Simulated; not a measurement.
# Mg: a listed cell, distorted in several ways

A set of self-consistent runs on Mg under further strains and shifts, swapped elements, distortions that keep the symmetry, other functionals, to map its energy surface near the listed cell.

Program: an electronic-structure code. Level of theory: DFT PBE, scalar-relativistic, plane waves, PAW. These are calculated values, not measurements.

2 further runs of the same task are left out: 1 that didn't finish, 1 set aside as unsound or not needed.

### 1 The structure to begin with

The structure is hexagonal, space group P6_3/mmc (No. 194). Conventional cell: a = 3.209 Å, b = 3.209 Å, c = 5.210 Å, α = 90.00°, β = 90.00°, γ = 120.00°. Mg (site symmetry -6m2) is surrounded by 12 Mg at 3.20 to 3.21 Å.

Structure file:

```cif
data_structure
_symmetry_space_group_name_H-M 'P 1'
_symmetry_Int_Tables_number 1
_cell_length_a 3.2093
_cell_length_b 3.2093
_cell_length_c 5.2103
_cell_angle_alpha 90.000
_cell_angle_beta 90.000
_cell_angle_gamma 120.000
_cell_volume 46.47
loop_
_atom_site_label
_atom_site_type_symbol
_atom_site_fract_x
_atom_site_fract_y
_atom_site_fract_z
_atom_site_occupancy
Mg1 Mg 0.33333 0.66667 0.25000 1
Mg2 Mg 0.66667 0.33333 0.75000 1
```

The structure comes from the Crystallography Open Database.

### 2 Substitution of an element, cell strained: Mg → Zn, first probe

What differs from the listed cell: Zn takes all sites of Mg, and lengths are scaled by 0.919 as a first guess of the size; strain xx, yy, zz, yz, xz, xy = -3.1, -3.1, -3.1, +0.0, +0.0, +0.0 %.

The input, input.yaml:

```yaml
crystal:
  lattice:
    - [2.8579417892, 0.0, 0.0]
    - [-1.4289708946, 2.475050192, 0.0]
    - [0.0, 0.0, 4.6399376593]
  atoms:
    - { symbol: Zn, position: [0.3333333333, 0.6666666667, 0.25] }
    - { symbol: Zn, position: [0.6666666667, 0.3333333333, 0.75] }
basis:
  ecutwfc: 420
kpoints:
  mp_grid: { grid: [9, 9, 4] }
hamiltonian:
  xc: pbe
scf:
  occupations: { method: gaussian, width: 0.1 }
output:
  forces: true
  stress: true
  eigenvalues: true
```

Started as:

```
dft run input.yaml --threads 1 --pin off --max-ram 1331MiB --backend cpu --events-out ev --progress --plain --runs-dir out
```

The log of the run (excerpt; [...] marks lines left out):

```text
[...]
SCF converged after 6 iterations
Free energy (F): -6637.971107 eV
[...]
E sigma→0 (E₀):  -6637.969274 eV
Entropy (-TS):   -0.003666 eV (-1.833 meV/atom)
Fermi energy:    9.986953 eV
[...]
--- Forces (eV/Å), atoms counted from 1 ---
  atom   1  Zn     0.00000000     0.00000000     0.00000000
  atom   2  Zn     0.00000000    -0.00000000     0.00000000
[...]
--- Stress (GPa, compression-positive) ---
       -4.097251       0.000000       0.000000
        0.000000      -4.097251       0.000000
        0.000000       0.000000      -6.488203
  P = ⅓ Tr σ = -4.8942 GPa (-48.942 kbar)
--- Band table (eV; the first three rows and the last of 36) ---
  k-point 0: bands = ["0.1523", "1.8773", "2.4919", "2.5247", "2.5247", "2.5999", "2.5999", "2.6972", "2.6972", "3.0223", "3.0223", "7.3577", "8.4785", "23.8569", "23.8569", "25.7931"]
[...]
```

Run time: 2.6 s. Hardware: 1 thread of an x86-64 CPU, shared host; peak memory 0.31 GiB.

### 3 Substitution of an element, cell strained: Mg → Zn

Edit input.yaml of step 2 so:

```diff
@@ -11,3 +11,3 @@
 kpoints:
-  mp_grid: { grid: [9, 9, 4] }
+  mp_grid: { grid: [18, 18, 10] }
 hamiltonian:
@@ -20 +20,2 @@
   eigenvalues: true
+  populations: true
```

Started as:

```
dft run input.yaml --threads 1 --pin off --max-ram 1331MiB --backend cpu --events-out ev --progress --plain --runs-dir out
```

The log of the run (excerpt; [...] marks lines left out):

```text
Warning: RAYON_NUM_THREADS=1 ignored (pool sized by the plan → 1); use --threads N
[...]
Pseudopotentials: kind: paw
Pseudopotential: Zn, paw, valence charge 12, recommended cutoff 420 eV (normal), Zn.paw
Functional definition: PBE
[...]
Crystal: 2 atoms, lattice volume = 32.821 Å³
Basis set: ecut = 420 eV, 627 PW (Γ), exchange–correlation on 40×40×64 points (8 copies of the dense FFT grid, shifted against one another)
Bands: 16, of which v1, the nominal top of the filled ones, is band 12 counted from 1 (11 counted from 0)
Symmetry: 24 space group operations
Space group: P63/mmc (ITA 194), of the structure as read, at distance tolerance 3.2e-5 Å
k-points: 222 of 3240
[...]
SCF iter   1: F=—  HF=-6637.977615 eV  |F-HF|=—  |Δ(HF+E_count)|=         —  Δρ=1.99e-3  dr2=8.42e-4  ethr=1.77e-3  ⟨swp⟩=5.0  Hψ=17232  notcnv=0
[...]
SCF iter   6: F=-6637.977343 eV  HF=-6637.977343 eV  |F-HF|=4.64e-8  |Δ(HF+E_count)|=   4.76e-8  Δρ=1.49e-5  dr2=4.06e-8  ethr=4.17e-10  ⟨swp⟩=4.2  Hψ=12686  notcnv=0
[...]
SCF converged after 6 iterations
Free energy (F): -6637.977343 eV
[...]
E sigma→0 (E₀):  -6637.975409 eV
Entropy (-TS):   -0.003867 eV (-1.934 meV/atom)
Fermi energy:    9.994686 eV
[...]
--- Forces (eV/Å), atoms counted from 1 ---
  atom   1  Zn     0.00000000     0.00000000     0.00000000
  atom   2  Zn     0.00000000    -0.00000000     0.00000000
[...]
--- Stress (GPa, compression-positive) ---
       -5.272576      -0.000000       0.000000
        0.000000      -5.272576       0.000000
        0.000000       0.000000      -5.096516
  P = ⅓ Tr σ = -5.2139 GPa (-52.139 kbar)
--- Band table (eV; the first three rows and the last of 222) ---
  k-point 0: bands = ["0.1514", "1.8734", "2.4880", "2.5185", "2.5185", "2.5937", "2.5937", "2.6929", "2.6929", "3.0178", "3.0178", "7.3579", "8.4762", "23.8563", "23.8563", "25.7915"]
[...]
--- Löwdin populations: 2 sites ---
  site symbol       q [e]
     0     Zn     11.4818
     1     Zn     11.4818
  spilling = 0.043185 (of n_electrons = 24.000000)
```

Run time: 14 s. Hardware: 1 thread of an x86-64 CPU, shared host; peak memory 0.39 GiB.

Site by site:

```
atom  Löwdin electrons
 Zn1             11.48
 Zn2             11.48
```

The Löwdin counts miss 1.04 of the 24 electrons, which the atomic orbitals do not span, so they are no charges.

### 4 Another functional, on a distorted cell: PBEsol

Against the listed cell: strain xx, yy, zz, yz, xz, xy = -3.3, -3.3, -3.3, +0.0, +0.0, +0.0 %.

The input, input.yaml:

```yaml
crystal:
  lattice:
    - [3.1034618501, 0.0, 0.0]
    - [-1.551730925, 2.6876768019, 0.0]
    - [0.0, 0.0, 5.0385454199]
  atoms:
    - { symbol: Mg, position: [0.3333333333, 0.6666666667, 0.25] }
    - { symbol: Mg, position: [0.6666666667, 0.3333333333, 0.75] }
basis:
  ecutwfc: 420
kpoints:
  mp_grid: { grid: [15, 15, 8] }
hamiltonian:
  xc: pbesol
scf:
  occupations: { method: gaussian, width: 0.1 }
output:
  forces: true
  stress: true
  eigenvalues: true
  write_density: true
  write_potential: true
  elf: true
  volumetric_format: npy
```

Started as:

```
dft run input.yaml --threads 1 --pin off --max-ram 1331MiB --backend cpu --events-out ev --progress --plain --runs-dir out
```

The log of the run (excerpt; [...] marks lines left out):

```text
Warning: RAYON_NUM_THREADS=1 ignored (pool sized by the plan → 1); use --threads N
[...]
[... 1 set-up line as earlier in the session ...]
Pseudopotential: Mg, paw, valence charge 10, recommended cutoff 420 eV (normal), Mg.paw
Functional definition: PBEsol
[...]
Crystal: 2 atoms, lattice volume = 42.027 Å³
Basis set: ecut = 420 eV, 833 PW (Γ), exchange–correlation on 48×48×72 points (8 copies of the dense FFT grid, shifted against one another)
Bands: 14, of which v1, the nominal top of the filled ones, is band 10 counted from 1 (9 counted from 0)
[... 1 set-up line as earlier in the session ...]
Space group: P63/mmc (ITA 194), of the structure as read, at distance tolerance 3.5e-5 Å
k-points: 135 of 1800
[...]
SCF iter   1: F=—  HF=-3824.079151 eV  |F-HF|=—  |Δ(HF+E_count)|=         —  Δρ=2.32e-3  dr2=1.20e-3  ethr=1.77e-3  ⟨swp⟩=5.0  Hψ=9452  notcnv=0
[...]
SCF iter   6: F=-3824.077659 eV  HF=-3824.077659 eV  |F-HF|=4.05e-11  |Δ(HF+E_count)|=  1.81e-10  Δρ=4.92e-7  dr2=8.37e-11  ethr=3.18e-11  ⟨swp⟩=4.9  Hψ=9677  notcnv=0
[...]
SCF converged after 6 iterations
Free energy (F): -3824.077659 eV
[...]
E sigma→0 (E₀):  -3824.075488 eV
Entropy (-TS):   -0.004341 eV (-2.170 meV/atom)
Fermi energy:    6.356354 eV
[...]
--- Forces (eV/Å), atoms counted from 1 ---
  atom   1  Mg    -0.00000000    -0.00000000     0.00000000
  atom   2  Mg     0.00000000     0.00000000     0.00000000
[...]
--- Stress (GPa, compression-positive) ---
        3.212669      -0.000000       0.000000
       -0.000000       3.212669       0.000000
        0.000000       0.000000       2.355250
  P = ⅓ Tr σ = 2.9269 GPa (29.269 kbar)
--- Band table (eV; the first three rows and the last of 135) ---
  k-point 0: bands = ["-69.1649", "-69.1602", "-36.1311", "-36.0895", "-36.0895", "-36.0843", "-36.0826", "-36.0826", "-0.9596", "4.5336", "5.1213", "17.8154", "17.8154", "18.1075"]
[...]
```

It took 10 s on 1 thread of an x86-64 CPU, shared host; peak memory 0.35 GiB.

Density in a lattice plane of the grid's cell (edges 3.10 and 5.04 Å, at 0.333 of the third edge), which holds Mg.

Ten even steps from ' ' (0.10 e/Å³) to '@' (25.31 e/Å³):
```
                            
                            
                  ....      
                --**++::    
              ..++@@%%==    
                --**++::    
                  ....      
                            
                            
                            
                            
                            
                            
                            
                            
                            
                            
                            
                            
                            
```
Columns run along the first of these edges and rows up along the second, over one cell in 14 and 20 even steps from the bottom left corner. Atoms in the plane (fractional): Mg at (0.67, 0.75).

ELF in the same plane.

Values, 12 rows by 8 columns:
```
0.43 0.55 0.54 0.32 0.07 0.08 0.07 0.11
0.17 0.55 0.48 0.07 0.26 0.41 0.41 0.13
0.09 0.54 0.43 0.05 0.41 0.24 0.33 0.28
0.17 0.55 0.48 0.07 0.26 0.41 0.41 0.13
0.43 0.55 0.54 0.32 0.07 0.08 0.07 0.11
0.54 0.51 0.52 0.54 0.50 0.40 0.43 0.52
0.43 0.29 0.32 0.48 0.62 0.65 0.64 0.59
0.17 0.07 0.09 0.28 0.59 0.69 0.68 0.53
0.09 0.06 0.07 0.19 0.56 0.70 0.69 0.46
0.17 0.07 0.09 0.28 0.59 0.69 0.68 0.53
0.43 0.29 0.32 0.48 0.62 0.65 0.64 0.59
0.54 0.51 0.52 0.54 0.50 0.40 0.43 0.52
```
Columns run along the first of these edges and rows up along the second, over one cell in 8 and 12 even steps from the bottom left corner. Atoms in the plane (fractional): Mg at (0.67, 0.75).

Both are smooth fields of the valence electrons: close to the nuclei they are not physical.

Outside the cores ELF peaks at 0.71 between the atoms, 1.7 Å from Mg.

### 5 A distortion that keeps the symmetry

What differs from the listed cell: strain xx, yy, zz, yz, xz, xy = -1.7, -1.7, -0.2, +0.0, +0.0, +0.0 %.

The input, input.yaml:

```yaml
crystal:
  lattice:
    - [3.1560939032, 0.0, 0.0]
    - [-1.5780469516, 2.7332574969, 0.0]
    - [0.0, 0.0, 5.2021497819]
  atoms:
    - { symbol: Mg, position: [0.3333333333, 0.6666666667, 0.25] }
    - { symbol: Mg, position: [0.6666666667, 0.3333333333, 0.75] }
basis:
  ecutwfc: 420
kpoints:
  mp_grid: { grid: [15, 15, 8] }
hamiltonian:
  xc: pbe
scf:
  occupations: { method: gaussian, width: 0.1 }
output:
  forces: true
  stress: true
  eigenvalues: true
```

Started as:

```
dft run input.yaml --threads 1 --pin off --max-ram 1331MiB --backend cpu --events-out ev --progress --plain --runs-dir out
```

The log of the run (excerpt; [...] marks lines left out):

```text
Warning: RAYON_NUM_THREADS=1 ignored (pool sized by the plan → 1); use --threads N
[...]
[... 3 set-up lines as earlier in the session ...]
[...]
Crystal: 2 atoms, lattice volume = 44.876 Å³
Basis set: ecut = 420 eV, 881 PW (Γ), exchange–correlation on 48×48×72 points (8 copies of the dense FFT grid, shifted against one another)
Bands: 14, of which v1, the nominal top of the filled ones, is band 10 counted from 1 (9 counted from 0)
[... 1 set-up line as earlier in the session ...]
Space group: P63/mmc (ITA 194), of the structure as read, at distance tolerance 3.6e-5 Å
k-points: 135 of 1800
[...]
SCF iter   1: F=—  HF=-3847.600959 eV  |F-HF|=—  |Δ(HF+E_count)|=         —  Δρ=8.91e-4  dr2=4.19e-4  ethr=1.77e-3  ⟨swp⟩=5.0  Hψ=9517  notcnv=0
[...]
SCF iter   6: F=-3847.600625 eV  HF=-3847.600625 eV  |F-HF|=8.56e-9  |Δ(HF+E_count)|=   1.88e-8  Δρ=5.80e-6  dr2=6.94e-9  ethr=2.27e-10  ⟨swp⟩=2.2  Hψ=5949  notcnv=0
[...]
SCF converged after 6 iterations
Free energy (F): -3847.600625 eV
[...]
E sigma→0 (E₀):  -3847.598310 eV
Entropy (-TS):   -0.004628 eV (-2.314 meV/atom)
Fermi energy:    5.840853 eV
[...]
--- Forces (eV/Å), atoms counted from 1 ---
  atom   1  Mg     0.00000000     0.00000000     0.00000000
  atom   2  Mg     0.00000000    -0.00000000     0.00000000
[...]
--- Stress (GPa, compression-positive) ---
        1.330562      -0.000000       0.000000
        0.000000       1.330562       0.000000
        0.000000       0.000000      -0.126414
  P = ⅓ Tr σ = 0.8449 GPa (8.449 kbar)
--- Band table (eV; the first three rows and the last of 135) ---
  k-point 0: bands = ["-70.1251", "-70.1221", "-36.8966", "-36.8643", "-36.8643", "-36.8627", "-36.8595", "-36.8595", "-1.1894", "4.0484", "4.4600", "17.0648", "17.0648", "17.2706"]
[...]
```

Run time: 7.9 s. Hardware: 1 thread of an x86-64 CPU, shared host; peak memory 0.36 GiB.

### 6 A further run, with the input changed

Edit input.yaml of step 5 so:

```diff
@@ -15,6 +15,8 @@
 scf:
-  occupations: { method: gaussian, width: 0.1 }
+  occupations: { method: fermi_dirac, width: 0.3 }
+  n_extra_bands: 0
+  max_iter: 100
 output:
   forces: true
+  eigenvalues: true
   stress: true
-  eigenvalues: true
```

Started as:

```
dft run input.yaml --threads 1 --pin off --max-ram 1331MiB --backend cpu --events-out ev --progress --plain --runs-dir out
```

The log of the run:

```text
Error: inconsistent input (scf.n_extra_bands, scf.occupations.method): n_bands = 10 leaves no empty band above the 10 bands per channel that the deck's 20 electrons occupy, and the occupations search for the Fermi level (a smearing at a finite width, or tetrahedra): a level found among occupied bands alone can fill a metal as an insulator; raise scf.n_extra_bands until at least 11 bands are solved (omitted, it auto-derives to 15) (see scf.n_extra_bands in the input reference)
```

It took 0.24 s on 1 thread, shared host; peak memory 0.08 GiB.

### 7 Diagnosis

The run ended at the input check. It says: «inconsistent input (scf.n_extra_bands, scf.occupations.method): n_bands = 10 leaves no empty band above the 10 bands per channel that the deck's 20 electrons occupy ...»

The suspect setting: scf.occupations.method is fermi_dirac; scf.occupations.width is 0.3; scf.n_extra_bands is 0. The band count leaves no room above the highest filled state.


### 8 A change within a subgroup

Against the listed cell: strain xx, yy, zz, yz, xz, xy = -2.9, -2.9, +0.1, +0.0, +0.0, +0.0 %; atoms moved by 0.15 Å root mean square, at most 0.15 Å.

The input, input.yaml:

```yaml
crystal:
  lattice:
    - [3.1152077839, 0.0, 0.0]
    - [-1.5576038919, 2.6978490789, 0.0]
    - [0.0, 0.0, 5.2139251277]
  atoms:
    - { symbol: Mg, position: [0.3333333333, 0.6666666667, 0.2787889635] }
    - { symbol: Mg, position: [0.6666666667, 0.3333333333, 0.7212110365] }
basis:
  ecutwfc: 420
kpoints:
  mp_grid: { grid: [15, 15, 8] }
hamiltonian:
  xc: pbe
scf:
  occupations: { method: gaussian, width: 0.1 }
output:
  forces: true
  stress: true
  eigenvalues: true
  write_density: true
  write_potential: true
  elf: true
  volumetric_format: npy
```

Started as:

```
dft run input.yaml --threads 1 --pin off --max-ram 1331MiB --backend cpu --events-out ev --progress --plain --runs-dir out
```

The log of the run:

```text
Warning: RAYON_NUM_THREADS=1 ignored (pool sized by the plan → 1); use --threads N
Engine: dft, x86_64-unknown-linux-gnu
[... 3 set-up lines as earlier in the session ...]
  parameter kappa = 0.804
  parameter beta = 0.06672455060314922
  exchange = pbe_x(kappa = kappa, mu = beta*pi^2/3)
  correlation = pbe_c(beta = beta)
Crystal: 2 atoms, lattice volume = 43.820 Å³
Basis set: ecut = 420 eV, 881 PW (Γ), exchange–correlation on 48×48×72 points (8 copies of the dense FFT grid, shifted against one another)
Bands: 14, of which v1, the nominal top of the filled ones, is band 10 counted from 1 (9 counted from 0)
Symmetry: 12 space group operations
Space group: P-3m1 (ITA 164), of the structure as read, at distance tolerance 3.5e-5 Å
k-points: 192 of 1800
Non-local potential: Mg, projectors of the file, l = 0: 3, l = 1: 2, l = 2: 1
PAW form: soft (Blöchl's): semilocal exchange-correlation on the pseudo side does not see the compensation charge
PAW one-centre angular grid: Mg, 110 points (default); XC on 64 Gauss nodes
Initial density: superposition of atomic densities (neutral atoms: chi_scale 0, normalization atom), corrected by the library's trained network
Initial wavefunctions: pseudopotential atomic-orbital guess
Functional: x = pbe(κ = 0.804, μ = 0.2195149727645171), c = pbe(β = 0.06672455060314922)
SCF iter   1: F=—  HF=-3847.453637 eV  |F-HF|=—  |Δ(HF+E_count)|=         —  Δρ=1.04e-3  dr2=8.01e-4  ethr=1.77e-3  ⟨swp⟩=5.0  Hψ=13485  notcnv=0
preconditioner: auto → none  [metal: Δε(μ)=0.020 eV  Ē_g=7.145 eV  σ=0.100 eV  W_gap=0.11  n_scr=8 (ndim 8)  ℏωp=11.2 eV  f_vac=0.000  D(μ)=0.98/eV (n_scr^D=2)  sad-step TF]
SCF iter   2: F=—  HF=-3847.453289 eV  |F-HF|=—  |Δ(HF+E_count)|=   3.48e-4  Δρ=6.15e-4  dr2=2.68e-4  ethr=4.01e-6  ⟨swp⟩=2.0  Hψ=4538  notcnv=0
SCF iter   3: F=—  HF=-3847.453278 eV  |F-HF|=—  |Δ(HF+E_count)|=   1.13e-5  Δρ=2.44e-4  dr2=3.29e-5  ethr=1.34e-6  ⟨swp⟩=1.3  Hψ=2901  notcnv=0
SCF iter   4: F=—  HF=-3847.453293 eV  |F-HF|=—  |Δ(HF+E_count)|=   1.57e-5  Δρ=1.12e-4  dr2=7.51e-6  ethr=1.65e-7  ⟨swp⟩=1.2  Hψ=2799  notcnv=0
iter 5 did not close the SCF: its close was put off for the readings that it lacked (scf_convergence_deferred on its scf_iter line)
SCF iter   5: F=-3847.453291 eV  HF=-3847.453291 eV  |F-HF|=2.09e-8  |Δ(HF+E_count)|=   2.27e-6  Δρ=9.02e-6  dr2=2.18e-8  ethr=3.76e-8  ⟨swp⟩=2.6  Hψ=4205  notcnv=0
SCF iter   6: F=-3847.453291 eV  HF=-3847.453291 eV  |F-HF|=7.36e-9  |Δ(HF+E_count)|=   2.74e-8  Δρ=3.46e-6  dr2=1.07e-8  ethr=1.09e-10  ⟨swp⟩=5.1  Hψ=14860  notcnv=0
SCF 1 converged in 6 iterations: F = -3847.453291 eV  dr2 = 1.07e-8
SCF converged after 6 iterations
Free energy (F): -3847.453291 eV
Harris-Foulkes:  -3847.453291 eV  (|F-HF|=7.36e-9)
Internal energy: -3847.448385 eV  (E = F + TS)
E sigma→0 (E₀):  -3847.450838 eV
Entropy (-TS):   -0.004906 eV (-2.453 meV/atom)
Fermi energy:    6.013679 eV
--- Per-component energies (eV) ---
  E_band       = -706.471886
  E_kinetic    = 150.589075
  E_local      = -3237.899878  (includes V_loc(G=0)·N_el)
  E_nonlocal   = 191.417311
  E_hartree    = 1159.521146
  E_xc         = -57.346609
  E_vxc        = -74.004994  (∫ρ·V_xc dr)
  E_paw        = -584.626238  (= ΣΔE_a)
  E_vpaw       = -55.617612  (= ΣTr[D̂ρ^β])
  E_aug_tail   = -0.000006  (compensation charges beyond the density's cutoff)
  E_ewald      = -1469.103185
  E_smearing   = -0.004906  (= −TS)
  E_closure    = -0.000000  (closes the sum)
  Σ components = -3847.453291   (vs F -3847.453291, Δ=0.00e0)
--- Forces (eV/Å), atoms counted from 1 ---
  atom   1  Mg     0.00000000    -0.00000000    -0.91483720
  atom   2  Mg    -0.00000000     0.00000000     0.91483720
  max |Σ_I F_I| component: 2.22e-16 eV/Å
--- Stress (GPa, compression-positive) ---
        3.502474      -0.000000      -0.000000
       -0.000000       3.502474       0.000000
       -0.000000       0.000000       2.578205
  P = ⅓ Tr σ = 3.1944 GPa (31.944 kbar)
--- Band table (eV; the first three rows and the last of 192) ---
  k-point 0: bands = ["-69.8923", "-69.8868", "-36.6732", "-36.6276", "-36.6276", "-36.6266", "-36.6194", "-36.6194", "-1.1527", "4.2081", "4.5014", "17.4489", "17.4489", "17.7066"]
  k-point 1: bands = ["-69.8923", "-69.8869", "-36.6722", "-36.6276", "-36.6275", "-36.6275", "-36.6196", "-36.6196", "-1.0704", "3.1169", "5.7460", "16.6752", "17.5062", "17.5062"]
  k-point 2: bands = ["-69.8921", "-69.8871", "-36.6697", "-36.6301", "-36.6272", "-36.6272", "-36.6198", "-36.6198", "-0.8286", "2.0560", "7.2712", "14.6812", "17.6663", "17.6663"]
  k-point 191: bands = ["-69.8865", "-69.8865", "-36.6599", "-36.6599", "-36.6521", "-36.6399", "-36.6315", "-36.6315", "6.1572", "6.1572", "6.2297", "7.2105", "7.9746", "7.9746"]
```

It took 13 s on 1 thread of an x86-64 CPU, shared host; peak memory 0.38 GiB.

Density in a lattice plane of the grid's cell (edges 3.12 and 5.21 Å, at 0.333 of the third edge), which holds Mg.

Ten even steps from ' ' (0.07 e/Å³) to '@' (24.41 e/Å³):
```
                            
                            
                            
                ..--::..    
              ..++@@%%--    
              ..++@@%%==    
                ::==--..    
                            
                            
                            
                            
                            
                            
                            
                            
                            
                            
                            
                            
                            
```
Columns run along the first of these edges and rows up along the second, over one cell in 14 and 20 even steps from the bottom left corner. Atoms in the plane (fractional): Mg at (0.67, 0.72).

ELF in the same plane.

Values, 12 rows by 8 columns:
```
0.43 0.49 0.49 0.37 0.14 0.07 0.08 0.21
0.23 0.54 0.49 0.11 0.14 0.34 0.30 0.07
0.10 0.56 0.45 0.05 0.40 0.28 0.35 0.26
0.14 0.58 0.49 0.06 0.36 0.36 0.41 0.20
0.40 0.59 0.56 0.25 0.07 0.19 0.15 0.08
0.55 0.52 0.53 0.54 0.42 0.30 0.33 0.48
0.40 0.22 0.26 0.47 0.64 0.68 0.68 0.61
0.13 0.06 0.08 0.25 0.62 0.72 0.71 0.54
0.10 0.06 0.07 0.20 0.58 0.71 0.70 0.49
0.23 0.10 0.13 0.33 0.59 0.66 0.65 0.54
0.43 0.34 0.36 0.47 0.55 0.58 0.58 0.53
0.47 0.45 0.45 0.48 0.48 0.47 0.48 0.48
```
Columns run along the first of these edges and rows up along the second, over one cell in 8 and 12 even steps from the bottom left corner. Atoms in the plane (fractional): Mg at (0.67, 0.72).

Both are smooth fields of the valence electrons: close to the nuclei they are not physical.

Outside the cores ELF peaks at 0.74 between the atoms, 1.7 Å from Mg.

(Continued in part 2 of 2.)
